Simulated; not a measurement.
**Gd: LDA, GGA and meta-GGA on one cell**

How much do pressure and electronic structure of Gd hang on the functional? The cell is held and solved under LDA, PBEsol, r²SCAN.

Computed with an electronic-structure code (DFT, scalar-relativistic, functionals as named in each step, unless a step's input says otherwise).

## (1) The system as given

Symmetry: Im-3m, No. 229, cubic system. The conventional cell has a = 4.050 Å, b = 4.050 Å, c = 4.050 Å, α = 90.00°, β = 90.00°, γ = 90.00°. Around Gd (site symmetry m-3m) lie 8 Gd at 3.51 Å.

Structure file:

```
CELL_PARAMETERS angstrom
-2.02500 2.02500 2.02500
2.02500 -2.02500 2.02500
2.02500 2.02500 -2.02500
ATOMIC_POSITIONS crystal
Gd 0.00000 0.00000 0.00000
```

## (2) LDA, LAPW

input.yaml

```yaml
crystal:
  lattice:
    - [-2.025, 2.025, 2.025]
    - [2.025, -2.025, 2.025]
    - [2.025, 2.025, -2.025]
  atoms:
    - { symbol: Gd, position: [0.0, 0.0, 0.0], spin: 7.0 }
magnetization:
  spin_polarized: true
kpoints:
  mp_grid: { grid: [11, 11, 11] }
  band_path:
    path:
      - [0.0, 0.0, 0.0]
      - [0.5, -0.5, 0.5]
      - [0.0, 0.0, 0.5]
      - [0.0, 0.0, 0.0]
      - [0.25, 0.25, 0.25]
      - [0.5, -0.5, 0.5]
      - [0.25, 0.25, 0.25]
      - [0.0, 0.0, 0.5]
    npoints: 5
scf:
  occupations: { method: fermi_dirac, width: 0.08 }
hamiltonian:
  xc: lda
  pseudopotentials: { kind: all_electron, lapw: { basis_error: 0.001 } }
output:
  forces: true
  stress: true
  eigenvalues: true
```

The log of the run (excerpt; [...] marks lines left out):

```text
LAPW: plane waves up to 6.547 Å⁻¹, error target 1.0e-3 eV per atom; small_component_spin mean_spin; Gd in spheres of 1.754 Å, 28 of its electrons in bands, Dirac shells []
[...]
Pseudopotentials: kind: all_electron
Pseudopotential: Gd, LAPW, valence charge 28, Koelling and Harmon's equation, gaussian nucleus
Functional definition: SPW92
[...]
Crystal: 1 atoms, lattice volume = 33.215 Å³
Basis set: ecut = 163.30171090379358 eV, 141 PW (Γ), exchange–correlation at level 2
Bands: 22, of which v1, the nominal top of the filled ones, is band 14 counted from 1 (13 counted from 0)
Symmetry: 48 space group operations
Space group: Im-3m (ITA 229), of the structure as read, at distance tolerance 3.2e-5 Å
Magnetic group: BNS 229.140 (UNI 1642), of the structure as read, at distance tolerance 3.2e-5 Å
k-points: 56 of 1331
[...]
Starting moments: Σ|m| = 7 μB on 1 of 1 site
[...]
SCF iter   1: F=—  HF=-306487.831897 eV  |F-HF|=—  |Δ(HF+E_count)|=         —  Δρ=8.95e-3 (↑7.47e-3 ↓8.95e-3)  dr2=1.69e-2  dr2_m=1.74e-2  M=7.487 μB ∫|m|=7.487 μB  β_m=0.30  ethr=5.99e-5  ⟨swp⟩=3.1  Hψ=16080  notcnv=0
[...]
spin=Collinear: Kerker preconditioning applied to the charge; magnetization (m = ρ↑ − ρ↓) channel mixes plain (no charge-response kernel on spin).
[...]
SCF iter  12: F=-306487.953152 eV  HF=-306487.953152 eV  |F-HF|=1.98e-9  |Δ(HF+E_count)|=   6.46e-9  Δρ=6.10e-7 (↑5.42e-7 ↓6.10e-7)  dr2=1.16e-11  dr2_m=9.84e-11  M=7.521 μB ∫|m|=7.521 μB  ethr=7.78e-12  ⟨swp⟩=2.2  Hψ=7387  notcnv=0
[...]
NSCF: frozen V_eff on 36 k-points
SCF converged after 12 iterations
Magnetization: 7.5207 μB (17.7603 up, 10.2397 down)
Absolute magnetization: 7.5207 μB (∫|ρ↑−ρ↓|)
Spin contamination: 0.0104 ħ² per cell (⟨S²⟩ above its minimum at these occupations)
Per-site moments (μB) at R_I (Å): [(7.361332324587039, 1.7537014165312965)]
Free energy (F): -306487.953152 eV
[...]
E sigma→0 (E₀):  -306487.923315 eV
Entropy (-TS):   -0.059674 eV (-59.674 meV/atom)
Fermi energy:    13.890036 eV
[...]
--- Forces (eV/Å), atoms counted from 1 ---
  atom   1  Gd     0.00000000    -0.00000000     0.00000000
[...]
--- Stress (GPa, compression-positive) ---
       -3.888485       0.000000      -0.000000
        0.000000      -3.888485      -0.000000
       -0.000000      -0.000000      -3.888485
  P = ⅓ Tr σ = -3.8885 GPa (-38.885 kbar)
--- Band table (eV; the first three rows and the last of 112) ---
  k-point 0 ↑: bands = ["-129.0365", "-129.0365", "-129.0365", "-129.0312", "-129.0312", "-31.1640", "-8.2694", "-8.2694", "-8.2694", "8.8885", "9.3657", "9.3657", "9.3657", "9.4946", "9.4946", "9.4946", "9.5300", "15.1719", "15.1719", "15.1719", "17.3816", "17.3816"]
[...]
```

Run time: 22 s. Hardware: 1 thread, shared host.

This run gives: pressure -3.89 GPa; no gap; spin moments Gd 7.36 μB.

## (3) LDA, PAW

Edit input.yaml of step 2 so:

```diff
@@ -26,3 +26,3 @@
   xc: lda
-  pseudopotentials: { kind: all_electron, lapw: { basis_error: 0.001 } }
+  pseudopotentials: { kind: paw }
 output:
@@ -31 +31,2 @@
   eigenvalues: true
+  efg: { contact_densities: true }
```

The log of the run:

```text
Gd: output.efg is read without spin–orbit coupling, which moves field gradients at and beside such atoms by some per cent and up to a factor of two; PAW files take it under magnetization.noncollinear and magnetization.spin_orbit
Engine: dft
Pseudopotentials: kind: paw
Pseudopotential: Gd, paw, valence charge 18, recommended cutoff 420 eV (normal)
Functional definition: SPW92
  exchange = slater_x
  correlation = pw_c
Crystal: 1 atoms, lattice volume = 33.215 Å³
Basis set: ecut = 420 eV, 627 PW (Γ)
Bands: 17, of which v1, the nominal top of the filled ones, is band 9 counted from 1 (8 counted from 0)
Symmetry: 48 space group operations
Space group: Im-3m (ITA 229), of the structure as read, at distance tolerance 3.2e-5 Å
Magnetic group: BNS 229.140 (UNI 1642), of the structure as read, at distance tolerance 3.2e-5 Å
k-points: 56 of 1331
Non-local potential: Gd, projectors of the file, l = 0: 3, l = 1: 2, l = 2: 2, l = 3: 3
PAW form: soft (Blöchl's): semilocal exchange-correlation on the pseudo side does not see the compensation charge
PAW frozen core: Gd, regenerated for the run's functional, and the local potential with it (the file was generated under x = pbe(κ = 0.804, μ = 0.2195149727645171), c = pbe(β = 0.06672455060314922))
PAW one-centre angular grid: Gd, 590 points (default); XC on 64 Gauss nodes
Initial density: superposition of atomic densities (chi_scale 0.1, normalization cell)
Starting moments: Σ|m| = 7 μB on 1 of 1 site
Initial wavefunctions: pseudopotential atomic-orbital guess
Functional: x = slater, c = lda
iter 1 solved again at ethr=6.22e-4 eV; its pass at ethr=3.10e-3 eV (dr2=1.12e-1 eV) is discarded
SCF iter   1: F=—  HF=-9126.591552 eV  |F-HF|=—  |Δ(HF+E_count)|=         —  Δρ=2.30e-2 (↑8.35e-3 ↓2.30e-2)  dr2=1.09e-1  dr2_m=6.94e-2  M=7.154 μB ∫|m|=7.154 μB  β_m=0.30  ethr=6.22e-4  ⟨swp⟩=1.0  Hψ=10801  notcnv=0
Mixer restart at iter 1: flushing history
preconditioner: auto → Kerker (q_TF=auto, 2.463 Å⁻¹)  [metal: Δε(μ)=0.018 eV  Ē_g=12.185 eV  σ=0.080 eV  W_gap=0.05  n_scr=12 (ndim 8)  ℏωp=25.8 eV  f_vac=0.000  D(μ)=3.91/eV (n_scr^D=54)]
spin=Collinear: Kerker preconditioning applied to the charge; magnetization (m = ρ↑ − ρ↓) channel mixes plain (no charge-response kernel on spin).
SCF iter   2: F=—  HF=-9126.614731 eV  |F-HF|=—  |Δ(HF+E_count)|=   2.32e-2  Δρ=2.02e-2 (↑6.17e-3 ↓2.02e-2)  dr2=9.82e-2  dr2_m=4.80e-2  M=7.196 μB ∫|m|=7.196 μB  β_m=0.50  ethr=6.08e-4  ⟨swp⟩=1.0  Hψ=1904  notcnv=0
SCF iter   3: F=—  HF=-9126.707257 eV  |F-HF|=—  |Δ(HF+E_count)|=   9.25e-2  Δρ=6.56e-3 (↑4.47e-3 ↓6.56e-3)  dr2=7.63e-3  dr2_m=8.14e-3  M=7.359 μB ∫|m|=7.359 μB  β_m=0.55  ethr=5.45e-4  ⟨swp⟩=2.8  Hψ=4165  notcnv=0
SCF iter   4: F=—  HF=-9126.714831 eV  |F-HF|=—  |Δ(HF+E_count)|=   7.57e-3  Δρ=2.57e-3 (↑1.30e-3 ↓2.57e-3)  dr2=2.09e-3  dr2_m=5.69e-4  M=7.468 μB ∫|m|=7.468 μB  β_m=0.77  ethr=4.24e-5  ⟨swp⟩=2.3  Hψ=4343  notcnv=0
SCF iter   5: F=—  HF=-9126.717779 eV  |F-HF|=—  |Δ(HF+E_count)|=   2.95e-3  Δρ=8.03e-4 (↑5.77e-4 ↓8.03e-4)  dr2=2.30e-4  dr2_m=9.20e-5  M=7.498 μB ∫|m|=7.498 μB  β_m=0.89  ethr=1.16e-5  ⟨swp⟩=2.0  Hψ=3002  notcnv=0
SCF iter   6: F=—  HF=-9126.718235 eV  |F-HF|=—  |Δ(HF+E_count)|=   4.55e-4  Δρ=1.34e-4 (↑1.34e-4 ↓1.21e-4)  dr2=8.28e-6  dr2_m=2.45e-6  M=7.519 μB ∫|m|=7.519 μB  β_m=0.94  ethr=1.28e-6  ⟨swp⟩=2.1  Hψ=3237  notcnv=0
SCF iter   7: F=—  HF=-9126.718253 eV  |F-HF|=—  |Δ(HF+E_count)|=   1.81e-5  Δρ=6.68e-5 (↑4.74e-5 ↓6.68e-5)  dr2=1.95e-6  dr2_m=4.01e-7  M=7.523 μB ∫|m|=7.523 μB  β_m=0.97  ethr=4.60e-8  ⟨swp⟩=2.1  Hψ=3166  notcnv=0
SCF iter   8: F=—  HF=-9126.718257 eV  |F-HF|=—  |Δ(HF+E_count)|=   4.69e-6  Δρ=7.54e-6 (↑7.54e-6 ↓7.51e-6)  dr2=8.56e-8  dr2_m=1.70e-10  M=7.526 μB ∫|m|=7.526 μB  β_m=0.99  ethr=1.08e-8  ⟨swp⟩=2.1  Hψ=3306  notcnv=0
SCF iter   9: F=-9126.718257 eV  HF=-9126.718257 eV  |F-HF|=3.58e-10  |Δ(HF+E_count)|=   1.20e-9  Δρ=5.92e-6 (↑2.19e-6 ↓5.92e-6)  dr2=3.73e-9  dr2_m=4.60e-9  M=7.526 μB ∫|m|=7.526 μB  ethr=4.76e-10  ⟨swp⟩=3.1  Hψ=6814  notcnv=0
SCF 1 converged in 9 iterations: F = -9126.718257 eV  dr2 = 3.73e-9
NSCF: frozen V_eff on 36 k-points
SCF converged after 9 iterations
Magnetization: 7.5260 μB (12.7630 up, 5.2370 down)
Absolute magnetization: 7.5260 μB (∫|ρ↑−ρ↓|, with the PAW one-centre terms)
Spin contamination: 0.0104 ħ² per cell (⟨S²⟩ above its minimum at these occupations)
Per-site moments (μB) at R_I (Å): [(7.26285588163011, 1.4468036901973778)]
Free energy (F): -9126.718257 eV
Harris-Foulkes:  -9126.718257 eV  (|F-HF|=3.58e-10)
Internal energy: -9126.658888 eV  (E = F + TS)
E sigma→0 (E₀):  -9126.688573 eV
Entropy (-TS):   -0.059369 eV (-59.369 meV/atom)
Fermi energy:    11.905886 eV
--- Per-component energies (eV) ---
  E_band       = -35.388563
  E_kinetic    = 401.324824
  E_local      = -2135.958024  (includes V_loc(G=0)·N_el)
  E_nonlocal   = 299.522565
  E_hartree    = 880.819516
  E_xc         = -229.821811
  E_vxc        = -250.575403  (∫ρ·V_xc dr)
  E_paw        = -6247.678133  (= ΣΔE_a)
  E_vpaw       = -111.344011  (= ΣTr[D̂ρ^β])
  E_aug_tail   = 0.000000  (compensation charges beyond the density's cutoff)
  E_ewald      = -2096.146859
  E_core_change = 1.279033  (= ΣΔE_core)
  E_smearing   = -0.059369  (= −TS)
  E_closure    = 0.000000  (closes the sum)
  Σ components = -9126.718257   (vs F -9126.718257, Δ=0.00e0)
--- Forces (eV/Å), atoms counted from 1 ---
  atom   1  Gd    -0.00000000    -0.00000000     0.00000000
  max |Σ_I F_I| component: 1.97e-31 eV/Å
--- Stress (GPa, compression-positive) ---
       -3.902442       0.000000       0.000000
       -0.000000      -3.902442      -0.000000
        0.000000       0.000000      -3.902442
  P = ⅓ Tr σ = -3.9024 GPa (-39.024 kbar)
--- PAW observables at the nuclei: V_zz in 10²¹ V/m², potentials from the cell's mean, atoms counted from 1 ---
  atom   1  Gd V_zz =    +0.000000   η = 0.0000   by run symmetry: forbidden
            electrostatic potential = -11776.895675 V   contact ρ = 3967663.543657 e/Å³   contact ρ_s (e/Å³): all electrons -1.222231, valence +66.122809
--- Band table (eV; the first three rows and the last of 112) ---
  k-point 0 ↑: bands = ["-33.1482", "-10.2563", "-10.2563", "-10.2563", "6.9043", "7.3772", "7.3772", "7.3772", "7.5058", "7.5058", "7.5058", "7.5413", "13.1839", "13.1839", "13.1839", "15.3940", "15.3940"]
  k-point 1 ↑: bands = ["-33.1428", "-10.3165", "-10.2750", "-10.2566", "7.1403", "7.3803", "7.3828", "7.3844", "7.4986", "7.5023", "7.5029", "7.5315", "13.0249", "13.1248", "13.4320", "15.1577", "15.3996"]
  k-point 2 ↑: bands = ["-33.1285", "-10.4743", "-10.3249", "-10.2574", "7.3872", "7.3992", "7.4046", "7.4803", "7.4814", "7.4967", "7.5204", "7.7890", "12.6378", "12.8354", "14.1509", "14.9262", "15.4464"]
  k-point 55 ↓: bands = ["-30.0125", "-8.4882", "-8.4747", "-8.4747", "10.8510", "10.8856", "12.2718", "12.3451", "12.3485", "12.3485", "12.5464", "12.5464", "12.5622", "17.7531", "17.7531", "18.5779", "18.6438"]
```

Wall time 9.3 s (1 thread, shared host).

Result: pressure -3.90 GPa; no gap; spin moments Gd 7.26 μB.

## (4) PBEsol, LAPW

Edit input.yaml of step 3 so:

```diff
@@ -25,4 +25,4 @@
 hamiltonian:
-  xc: lda
-  pseudopotentials: { kind: paw }
+  xc: pbesol
+  pseudopotentials: { kind: all_electron, lapw: { basis_error: 0.001 } }
 output:
@@ -31,2 +31 @@
   eigenvalues: true
-  efg: { contact_densities: true }
```

The log of the run (excerpt; [...] marks lines left out):

```text
LAPW: plane waves up to 6.545 Å⁻¹, error target 1.0e-3 eV per atom; small_component_spin mean_spin; Gd in spheres of 1.754 Å, 28 of its electrons in bands, Dirac shells []
[...]
Pseudopotentials: kind: all_electron
Pseudopotential: Gd, LAPW, valence charge 28, Koelling and Harmon's equation, gaussian nucleus
Functional definition: PBEsol
[...]
Crystal: 1 atoms, lattice volume = 33.215 Å³
Basis set: ecut = 163.20058333347498 eV, 141 PW (Γ), exchange–correlation at level 2
Bands: 22, of which v1, the nominal top of the filled ones, is band 14 counted from 1 (13 counted from 0)
Symmetry: 48 space group operations
Space group: Im-3m (ITA 229), of the structure as read, at distance tolerance 3.2e-5 Å
Magnetic group: BNS 229.140 (UNI 1642), of the structure as read, at distance tolerance 3.2e-5 Å
k-points: 56 of 1331
[...]
Starting moments: Σ|m| = 7 μB on 1 of 1 site
[...]
NSCF: frozen V_eff on 36 k-points
SCF converged after 12 iterations
Magnetization: 7.6219 μB (17.8109 up, 10.1891 down)
Absolute magnetization: 7.6219 μB (∫|ρ↑−ρ↓|)
Spin contamination: 0.0078 ħ² per cell (⟨S²⟩ above its minimum at these occupations)
Per-site moments (μB) at R_I (Å): [(7.441480495703114, 1.7537014165312939)]
Free energy (F): -306588.972221 eV
[...]
E sigma→0 (E₀):  -306588.946641 eV
Entropy (-TS):   -0.051160 eV (-51.160 meV/atom)
Fermi energy:    14.033045 eV
[...]
--- Forces (eV/Å), atoms counted from 1 ---
  atom   1  Gd     0.00000000    -0.00000000     0.00000000
[...]
--- Stress (GPa, compression-positive) ---
       -2.067232      -0.000000       0.000000
       -0.000000      -2.067232       0.000000
        0.000000       0.000000      -2.067232
  P = ⅓ Tr σ = -2.0672 GPa (-20.672 kbar)
--- Band table (eV; the first three rows and the last of 112) ---
[... band rows left out ...]
[...]
```

Run time: 25 s. Hardware: 1 thread, shared host.

In short: pressure -2.07 GPa; no gap; spin moments Gd 7.44 μB.

## (5) PBEsol, PAW

Edit input.yaml of step 4 so:

```diff
@@ -26,3 +26,3 @@
   xc: pbesol
-  pseudopotentials: { kind: all_electron, lapw: { basis_error: 0.001 } }
+  pseudopotentials: { kind: paw }
 output:
@@ -31 +31,2 @@
   eigenvalues: true
+  efg: { contact_densities: true }
```

The log of the run:

```text
Gd: output.efg is read without spin–orbit coupling, which moves field gradients at and beside such atoms by some per cent and up to a factor of two; PAW files take it under magnetization.noncollinear and magnetization.spin_orbit
Engine: dft
Pseudopotentials: kind: paw
Pseudopotential: Gd, paw, valence charge 18, recommended cutoff 420 eV (normal)
Functional definition: PBEsol
  exchange = pbesol_x
  correlation = pbesol_c
Crystal: 1 atoms, lattice volume = 33.215 Å³
Basis set: ecut = 420 eV, 627 PW (Γ), exchange–correlation on 48×48×48 points (8 copies of the dense FFT grid, shifted against one another)
Bands: 17, of which v1, the nominal top of the filled ones, is band 9 counted from 1 (8 counted from 0)
Symmetry: 48 space group operations
Space group: Im-3m (ITA 229), of the structure as read, at distance tolerance 3.2e-5 Å
Magnetic group: BNS 229.140 (UNI 1642), of the structure as read, at distance tolerance 3.2e-5 Å
k-points: 56 of 1331
Non-local potential: Gd, projectors of the file, l = 0: 3, l = 1: 2, l = 2: 2, l = 3: 3
PAW form: soft (Blöchl's): semilocal exchange-correlation on the pseudo side does not see the compensation charge
PAW frozen core: Gd, regenerated for the run's functional, and the local potential with it (the file was generated under x = pbe(κ = 0.804, μ = 0.2195149727645171), c = pbe(β = 0.06672455060314922))
PAW one-centre angular grid: Gd, 590 points (default); XC on 64 Gauss nodes
Initial density: superposition of atomic densities (chi_scale 0.1, normalization cell)
Starting moments: Σ|m| = 7 μB on 1 of 1 site
Initial wavefunctions: pseudopotential atomic-orbital guess
Functional: x = pbesol(κ = 0.804, μ = 0.12345679012345678), c = pbesol(β = 0.046)
iter 1 solved again at ethr=9.69e-4 eV; its pass at ethr=3.10e-3 eV (dr2=1.75e-1 eV) is discarded
SCF iter   1: F=—  HF=-9227.701077 eV  |F-HF|=—  |Δ(HF+E_count)|=         —  Δρ=2.70e-2 (↑8.13e-3 ↓2.70e-2)  dr2=1.71e-1  dr2_m=8.50e-2  M=7.181 μB ∫|m|=7.181 μB  β_m=0.30  ethr=9.69e-4  ⟨swp⟩=1.0  Hψ=11004  notcnv=0
Mixer restart at iter 1: flushing history
preconditioner: auto → Kerker (q_TF=auto, 2.463 Å⁻¹)  [metal: Δε(μ)=0.039 eV  Ē_g=12.264 eV  σ=0.080 eV  W_gap=0.12  n_scr=12 (ndim 8)  ℏωp=25.8 eV  f_vac=0.000  D(μ)=3.72/eV (n_scr^D=54)]
spin=Collinear: Kerker preconditioning applied to the charge; magnetization (m = ρ↑ − ρ↓) channel mixes plain (no charge-response kernel on spin).
SCF iter   2: F=—  HF=-9227.747826 eV  |F-HF|=—  |Δ(HF+E_count)|=   4.67e-2  Δρ=2.29e-2 (↑6.85e-3 ↓2.29e-2)  dr2=1.30e-1  dr2_m=6.04e-2  M=7.227 μB ∫|m|=7.227 μB  β_m=0.40  ethr=9.52e-4  ⟨swp⟩=1.5  Hψ=2075  notcnv=0
SCF iter   3: F=—  HF=-9227.853578 eV  |F-HF|=—  |Δ(HF+E_count)|=   1.06e-1  Δρ=1.02e-2 (↑2.95e-3 ↓1.02e-2)  dr2=3.13e-2  dr2_m=1.11e-2  M=7.413 μB ∫|m|=7.413 μB  β_m=0.70  ethr=7.22e-4  ⟨swp⟩=3.1  Hψ=4325  notcnv=0
SCF iter   4: F=—  HF=-9227.886990 eV  |F-HF|=—  |Δ(HF+E_count)|=   3.34e-2  Δρ=1.48e-3 (↑1.43e-3 ↓1.48e-3)  dr2=7.21e-4  dr2_m=2.97e-4  M=7.571 μB ∫|m|=7.571 μB  β_m=0.71  ethr=1.74e-4  ⟨swp⟩=2.5  Hψ=4407  notcnv=0
SCF iter   5: F=—  HF=-9227.887837 eV  |F-HF|=—  |Δ(HF+E_count)|=   8.48e-4  Δρ=7.38e-4 (↑6.33e-4 ↓7.38e-4)  dr2=2.90e-4  dr2_m=7.67e-5  M=7.597 μB ∫|m|=7.597 μB  β_m=0.67  ethr=4.01e-6  ⟨swp⟩=2.2  Hψ=3397  notcnv=0
SCF iter   6: F=—  HF=-9227.888025 eV  |F-HF|=—  |Δ(HF+E_count)|=   1.88e-4  Δρ=2.89e-4 (↑2.57e-4 ↓2.89e-4)  dr2=3.09e-5  dr2_m=1.43e-5  M=7.608 μB ∫|m|=7.608 μB  β_m=0.83  ethr=1.61e-6  ⟨swp⟩=2.0  Hψ=3299  notcnv=0
SCF iter   7: F=—  HF=-9227.888114 eV  |F-HF|=—  |Δ(HF+E_count)|=   8.85e-5  Δρ=1.20e-4 (↑9.51e-5 ↓1.20e-4)  dr2=6.00e-6  dr2_m=1.78e-6  M=7.618 μB ∫|m|=7.618 μB  β_m=0.92  ethr=1.71e-7  ⟨swp⟩=2.2  Hψ=3055  notcnv=0
SCF iter   8: F=—  HF=-9227.888131 eV  |F-HF|=—  |Δ(HF+E_count)|=   1.70e-5  Δρ=1.74e-5 (↑1.74e-5 ↓1.51e-5)  dr2=2.62e-7  dr2_m=3.01e-8  M=7.623 μB ∫|m|=7.623 μB  β_m=0.94  ethr=3.33e-8  ⟨swp⟩=2.2  Hψ=3321  notcnv=0
SCF iter   9: F=-9227.888131 eV  HF=-9227.888131 eV  |F-HF|=4.21e-8  |Δ(HF+E_count)|=   1.16e-7  Δρ=1.09e-5 (↑5.05e-6 ↓1.09e-5)  dr2=7.64e-8  dr2_m=5.27e-9  M=7.624 μB ∫|m|=7.624 μB  ethr=5.56e-10  ⟨swp⟩=3.6  Hψ=7598  notcnv=0
SCF 1 converged in 9 iterations: F = -9227.888131 eV  dr2 = 7.64e-8
NSCF: frozen V_eff on 36 k-points
SCF converged after 9 iterations
Magnetization: 7.6237 μB (12.8119 up, 5.1881 down)
Absolute magnetization: 7.6237 μB (∫|ρ↑−ρ↓|, with the PAW one-centre terms)
Spin contamination: 0.0080 ħ² per cell (⟨S²⟩ above its minimum at these occupations)
Per-site moments (μB) at R_I (Å): [(7.328978921190422, 1.4468036901973778)]
Free energy (F): -9227.888131 eV
Harris-Foulkes:  -9227.888131 eV  (|F-HF|=4.21e-8)
Internal energy: -9227.836925 eV  (E = F + TS)
E sigma→0 (E₀):  -9227.862528 eV
Entropy (-TS):   -0.051206 eV (-51.206 meV/atom)
Fermi energy:    12.051382 eV
--- Per-component energies (eV) ---
  E_band       = -34.328656
  E_kinetic    = 401.981270
  E_local      = -2127.498168  (includes V_loc(G=0)·N_el)
  E_nonlocal   = 293.756209
  E_hartree    = 877.633551
  E_xc         = -230.545315
  E_vxc        = -251.001210  (∫ρ·V_xc dr)
  E_paw        = -6347.678784  (= ΣΔE_a)
  E_vpaw       = -106.818652  (= ΣTr[D̂ρ^β])
  E_aug_tail   = 0.000000  (compensation charges beyond the density's cutoff)
  E_ewald      = -2096.146859
  E_core_change = 0.661171  (= ΣΔE_core)
  E_smearing   = -0.051206  (= −TS)
  E_closure    = 0.000000  (closes the sum)
  Σ components = -9227.888131   (vs F -9227.888131, Δ=0.00e0)
--- Forces (eV/Å), atoms counted from 1 ---
  atom   1  Gd     0.00000000     0.00000000     0.00000000
  max |Σ_I F_I| component: 3.29e-32 eV/Å
--- Stress (GPa, compression-positive) ---
       -2.067616      -0.000000      -0.000000
        0.000000      -2.067616       0.000000
       -0.000000      -0.000000      -2.067616
  P = ⅓ Tr σ = -2.0676 GPa (-20.676 kbar)
--- PAW observables at the nuclei: V_zz in 10²¹ V/m², potentials from the cell's mean, atoms counted from 1 ---
  atom   1  Gd V_zz =    +0.000000   η = 0.0000   by run symmetry: forbidden
            electrostatic potential = -11776.399761 V   contact ρ = 3977534.388646 e/Å³   contact ρ_s (e/Å³): all electrons +3.311979, valence +74.261960
--- Band table (eV; the first three rows and the last of 112) ---
  k-point 0 ↑: bands = ["-33.1259", "-10.1997", "-10.1997", "-10.1997", "6.9905", "7.3539", "7.3539", "7.3539", "7.4816", "7.4816", "7.4816", "7.5132", "13.3286", "13.3286", "13.3286", "15.5619", "15.5619"]
  k-point 1 ↑: bands = ["-33.1206", "-10.2593", "-10.2183", "-10.2000", "7.2254", "7.3570", "7.3595", "7.3610", "7.4747", "7.4781", "7.4788", "7.5038", "13.1673", "13.2660", "13.5760", "15.3206", "15.5659"]
  k-point 2 ↑: bands = ["-33.1064", "-10.4152", "-10.2675", "-10.2008", "7.3638", "7.3759", "7.3808", "7.4566", "7.4569", "7.4727", "7.4941", "7.8718", "12.7755", "12.9650", "14.2933", "15.0854", "15.6096"]
  k-point 55 ↓: bands = ["-29.8328", "-8.3370", "-8.3236", "-8.3236", "11.0159", "11.0493", "12.4798", "12.5463", "12.5498", "12.5498", "12.7434", "12.7434", "12.7589", "17.9619", "17.9619", "18.7850", "18.8581"]
```

It took 10 s on 1 thread, shared host.

Read from it: pressure -2.07 GPa; no gap; spin moments Gd 7.33 μB.

[end of part 1 of 2]
